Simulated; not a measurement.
# CH₄Al₂FGa: one molecule under many settings, part 2 of 2

Gaussian basis; the settings change from run to run. The steps go on from the part before.

## (7) wB97X/def2-mTZVP

Set apart from the defaults: density fitting with cc-pVTZ-jkfit, a grid of angular degree 23.

File in.yaml:

```yaml
crystal:
  periodic: [false, false, false]
  atoms:
    - {symbol: C, position_ang: [-0.760287, -0.509660, 1.642144]}
    - {symbol: Al, position_ang: [0.513030, -0.223994, 0.181631]}
    - {symbol: Al, position_ang: [2.399878, 0.833682, -1.022389]}
    - {symbol: Ga, position_ang: [0.492762, 0.293686, -2.483447]}
    - {symbol: F, position_ang: [-0.486183, -0.182070, -3.868279]}
    - {symbol: H, position_ang: [-1.569945, -1.174789, 1.327316]}
    - {symbol: H, position_ang: [-0.269524, -0.975690, 2.501963]}
    - {symbol: H, position_ang: [-1.205827, 0.431294, 1.975828]}
    - {symbol: H, position_ang: [0.886086, 1.507540, -0.254758]}
basis:
  gaussian: {orbitals: def2-mTZVP, fitting: {mean_field: cc-pVTZ-jkfit}, final_grid: {core_spheres: 8, valence_spheres: 7, degree: 23}}
hamiltonian: {xc: {name: wB97X}}
output: {forces: true}
```

On the command line:

```console
$ dft run in.yaml --threads 2 --pin off --events-out ev --progress --plain --max-ram 4352MiB
```

The log of the run, cut to the lines that bear on the results:

```text
Functional definition: wB97X
  name "wB97X"
  cite "Chai & Head-Gordon, J. Chem. Phys. 128, 084106 (2008) doi:10.1063/1.2834918"
  cite "Becke, J. Chem. Phys. 107, 8554 (1997) doi:10.1063/1.475007"
[...]
  # The coefficients of nought are those of the uniform gas.
[...]
      + exact_x_lr(omega)
[...]
      + integral(e_c_pw_opposite_spin*poly(b97_u_opposite, 1, cos1, cos2, cos3, cos4))
727 factors; integrals over basis functions are off by at most 2.9e-1 eV
727 factors; integrals over basis functions are off by at most 8.6e-7 eV
[...]
mean field -69393.10219496 eV, -2550.1494693308 hartree, gradient 5.3e-5 eV, S^2 0.000000; 0 other end points of the search recorded, 0 dependent functions left out
[...]
reference -69393.10215742 eV, -2550.1494679511 hartree; 38, 38 occupied and 92, 92 virtual orbitals, 727 factors
Total energy: -69393.10215742 eV, -2550.1494679511 hartree
Atom 0 at    -0.760287    -0.509660     1.642144 Å, force     0.103025     0.004948    -0.103718 eV/Å
Atom 1 at     0.513030    -0.223994     0.181631 Å, force     0.055457     0.071204    -0.011491 eV/Å
Atom 2 at     2.399878     0.833682    -1.022389 Å, force    -0.004580    -0.049479     0.060061 eV/Å
Atom 3 at     0.492762     0.293686    -2.483447 Å, force     0.049771     0.018735     0.071540 eV/Å
Atom 4 at    -0.486183    -0.182070    -3.868279 Å, force    -0.086007    -0.034739    -0.141580 eV/Å
Atom 5 at    -1.569945    -1.174789     1.327316 Å, force     0.000456     0.031271     0.068181 eV/Å
Atom 6 at    -0.269524    -0.975690     2.501963 Å, force    -0.074929     0.023257     0.004915 eV/Å
Atom 7 at    -1.205827     0.431294     1.975828 Å, force    -0.009699    -0.072858     0.030323 eV/Å
Atom 8 at     0.886086     1.507540    -0.254758 Å, force    -0.033495     0.007661     0.021768 eV/Å
Dipole moment:     0.139797     0.036976     0.534544 e Å
```

It took 2.6 s on 2 threads of Intel Xeon Platinum 8488C, shared host; peak memory 0.38 GiB.

Largest force 0.169 eV/Å, dipole 2.66 D.

## (8) wPBEh/ANO-RCC-VTZP

Options: high accuracy, the search for lower states set to full.

in.yaml, as its differences from that of step 7:

```diff
@@ -13,4 +13,6 @@
 basis:
-  gaussian: {orbitals: def2-mTZVP, fitting: {mean_field: cc-pVTZ-jkfit}, final_grid: {core_spheres: 8, valence_spheres: 7, degree: 23}}
-hamiltonian: {xc: {name: wB97X}}
+  gaussian: {orbitals: ANO-RCC-VTZP}
+hamiltonian: {xc: {name: wPBEh}}
+accuracy: high
+scf: {lower_state_search: full}
 output: {forces: true}
```

Same command.

The log of the run, cut to the lines that bear on the results:

```text
Functional definition: wPBEh
  name "wPBEh"
  cite "Heyd, Scuseria & Ernzerhof, J. Chem. Phys. 118, 8207 (2003) doi:10.1063/1.1564060"
  cite "Krukau, Vydrov, Izmaylov & Scuseria, J. Chem. Phys. 125, 224106 (2006) doi:10.1063/1.2404663"
  cite "Heyd & Scuseria, J. Chem. Phys. 120, 7274 (2004) doi:10.1063/1.1668634"
  cite "Ernzerhof & Perdew, J. Chem. Phys. 109, 3313 (1998) doi:10.1063/1.476928"
  cite "Perdew, Burke & Ernzerhof, Phys. Rev. Lett. 77, 3865 (1996) doi:10.1103/PhysRevLett.77.3865"
  parent pbe
[...]
4220 factors; integrals over basis functions are off by at most 4.4e-9 eV
163 factors; integrals over basis functions are off by at most 1.1e-9 eV
[...]
mean field -69923.42372902 eV, -2569.6384262425 hartree, gradient 1.5e-8 eV, S^2 0.000000; 0 other end points of the search recorded, 0 dependent functions left out
[...]
Total energy: -69923.42373550 eV, -2569.6384264806 hartree
Relativity: scalar
Atom 0 at    -0.760287    -0.509660     1.642144 Å, force    -0.037468    -0.005173     0.052678 eV/Å
Atom 1 at     0.513030    -0.223994     0.181631 Å, force    -0.028667    -0.030110     0.012073 eV/Å
Atom 2 at     2.399878     0.833682    -1.022389 Å, force     0.022740     0.009525    -0.035849 eV/Å
Atom 3 at     0.492762     0.293686    -2.483447 Å, force     0.048391     0.045104     0.037157 eV/Å
Atom 4 at    -0.486183    -0.182070    -3.868279 Å, force    -0.024033    -0.021771    -0.027090 eV/Å
Atom 5 at    -1.569945    -1.174789     1.327316 Å, force     0.026311     0.021091     0.011715 eV/Å
Atom 6 at    -0.269524    -0.975690     2.501963 Å, force    -0.017055     0.013953    -0.026572 eV/Å
Atom 7 at    -1.205827     0.431294     1.975828 Å, force     0.013159    -0.033938    -0.010957 eV/Å
Atom 8 at     0.886086     1.507540    -0.254758 Å, force    -0.003379     0.001319    -0.013154 eV/Å
Dipole moment:     0.184239     0.036189     0.598211 e Å
```

It took 5.9 min on 2 threads of Intel Xeon Platinum 8488C, shared host; peak memory 2.1 GiB.

Largest force 0.076 eV/Å, dipole 3.01 D.

## (9) RPA/cc-pVDZ

in.yaml, as its differences from that of step 8:

```diff
@@ -13,6 +13,4 @@
 basis:
-  gaussian: {orbitals: ANO-RCC-VTZP}
-hamiltonian: {xc: {name: wPBEh}}
-accuracy: high
-scf: {lower_state_search: full}
-output: {forces: true}
+  gaussian: {orbitals: cc-pVDZ}
+hamiltonian: {xc: {name: HF}}
+correlation: {method: rpa}
```

Launched as before.

The log of the run:

```text
Functional definition: HF
  name "HF"
  cite "Fock, Z. Phys. 61, 126 (1930) doi:10.1007/BF01340294"
  parent pbe
  exchange = exact_x
  correlation = 0
1121 factors; integrals over basis functions are off by at most 8.4e-4 eV
mean field evaluation 1: about -69295.4562 eV, gradient 3.8e1 eV
mean field evaluation 2: about -69295.5138 eV, gradient 3.8e1 eV
mean field evaluation 4: about -69299.2640 eV, gradient 3.4e0 eV
mean field evaluation 8: about -69299.3727 eV, gradient 1.7e-1 eV
mean field -69299.37348486 eV, -2546.7050027660 hartree, gradient 3.5e-6 eV, S^2 0.000000; 0 other end points of the search recorded, 0 dependent functions left out; unrestricted orbitals would lower it
mean field evaluation 16: about -69299.3506 eV, gradient 3.6e0 eV
21 core orbitals not correlated: weight in the atoms' cores, before any rotation towards them, 1.000 or more for the frozen orbitals, at most 0.000 for the correlated occupied ones
reference -69299.37348486 eV, -2546.7050027660 hartree; 17, 17 occupied and 73, 73 virtual orbitals, 1121 factors
Total energy: -69316.46937785 eV, -2547.3332652454 hartree
```

Run time: 2.1 s. Hardware: 2 threads of Intel Xeon Platinum 8488C, shared host; peak memory 0.3 GiB.

## (10) r2SCAN/6-31G*

This run has density fitting with cc-pVTZ-jkfit, D3(BJ) dispersion.

in.yaml, as its differences from that of step 9:

```diff
@@ -13,4 +13,4 @@
 basis:
-  gaussian: {orbitals: cc-pVDZ}
-hamiltonian: {xc: {name: HF}}
-correlation: {method: rpa}
+  gaussian: {orbitals: "6-31G*", fitting: {mean_field: cc-pVTZ-jkfit}}
+hamiltonian: {xc: {name: r2SCAN}, dispersion: d3bj}
+output: {forces: true}
```

Same command.

The log of the run, cut to the lines that bear on the results:

```text
Warning: the engine holds no damping parameters fitted to this dispersion correction and functional, so the run takes those fitted to r2scan beside the three-body term, which d3bj leaves out (hamiltonian.dispersion, under Limitations)
Functional definition: r2SCAN
  name "r2SCAN"
  cite "Furness, Kaplan, Ning, Perdew & Sun, J. Phys. Chem. Lett. 11, 8208 (2020) doi:10.1021/acs.jpclett.0c02405"
  cite "Furness, Kaplan, Ning, Perdew & Sun, J. Phys. Chem. Lett. 11, 9248 (2020) doi:10.1021/acs.jpclett.0c03077"
  parent r2scan
[...]
727 factors; integrals over basis functions are off by at most 1.5e-1 eV
[...]
mean field -69380.01599789 eV, -2549.6685604586 hartree, gradient 4.8e-5 eV, S^2 0.000000; 0 other end points of the search recorded, 0 dependent functions left out
[...]
reference -69380.01601428 eV, -2549.6685610610 hartree; 38, 38 occupied and 73, 73 virtual orbitals, 727 factors
Total energy: -69380.06752524 eV, -2549.6704540536 hartree
Atom 0 at    -0.760287    -0.509660     1.642144 Å, force     0.038852     0.012935    -0.043870 eV/Å
Atom 1 at     0.513030    -0.223994     0.181631 Å, force     0.078233    -0.025073    -0.145939 eV/Å
Atom 2 at     2.399878     0.833682    -1.022389 Å, force     0.000827    -0.027483    -0.092280 eV/Å
Atom 3 at     0.492762     0.293686    -2.483447 Å, force    -0.020950     0.031489     0.031551 eV/Å
Atom 4 at    -0.486183    -0.182070    -3.868279 Å, force     0.071734    -0.003368     0.063261 eV/Å
Atom 5 at    -1.569945    -1.174789     1.327316 Å, force    -0.113824    -0.078634    -0.011992 eV/Å
Atom 6 at    -0.269524    -0.975690     2.501963 Å, force     0.038407    -0.056034     0.119830 eV/Å
Atom 7 at    -1.205827     0.431294     1.975828 Å, force    -0.072136     0.104764     0.056960 eV/Å
Atom 8 at     0.886086     1.507540    -0.254758 Å, force    -0.021143     0.041404     0.022479 eV/Å
Dipole moment:     0.045287     0.005925     0.539522 e Å
```

It took 2.5 s on 2 threads of Intel Xeon Platinum 8488C, shared host.

Largest force 0.167 eV/Å, dipole 2.60 D.

## (11) All runs side by side

```
             level  charge  multiplicity               geometry  functions  energy (eV)     time
     B3LYP/cc-pVDZ       0             1                 shaken        111   -69393.785    6.5 s
     B2PLYP/6-31G*       0             1                relaxed        111   -69363.589    3.3 s
    B3LYP/def2-SVP       0             1  relaxed, point charge        116   -69386.373    2.6 s
B3LYP5/def2-mTZVPP       0             1                 shaken        143   -69388.063    1.9 s
PBE0-DH/cc-pVTZ-DK       0             1                 shaken        227   -69911.345     76 s
  wB97X/def2-mTZVP       0             1                relaxed        130   -69393.102    2.6 s
wPBEh/ANO-RCC-VTZP       0             1                relaxed        227   -69923.424  5.9 min
       RPA/cc-pVDZ       0             1                relaxed        111   -69316.469    2.1 s
     r2SCAN/6-31G*       0             1                relaxed        111   -69380.068    2.5 s
```

## (12) Outcome

What follows sums up all 2 parts.

| quantity | value |
| --- | --- |
| runs | 9 |
| quickest | B3LYP5/def2-mTZVPP, 1.9 s |
| slowest | wPBEh/ANO-RCC-VTZP, 5.9 min |
| spread of total energies, same state and geometry | 607.0 eV |
| dipole, same state and geometry | 2.60 to 3.01 D |

Run time spans a factor of 180, from B3LYP5/def2-mTZVPP to wPBEh/ANO-RCC-VTZP. The jobs differ in tasks and options as well as level. Total energies at one charge and spin differ by 607 eV between levels, so only differences within one level mean anything. Some of these runs are scalar-relativistic and others not, which shifts the totals of all-electron atoms past neon by eV; core potentials, where a basis has them, take the core out of the total altogether. At the PBE0-D4/def2-TZVP geometry and in the same state, runs without warnings or point charges leave forces up to 0.17 eV/Å (wB97X/def2-mTZVP), against 14.1 eV/Å where the atoms were moved. At that geometry and state the dipole changes by 16 % between the lowest and highest value.
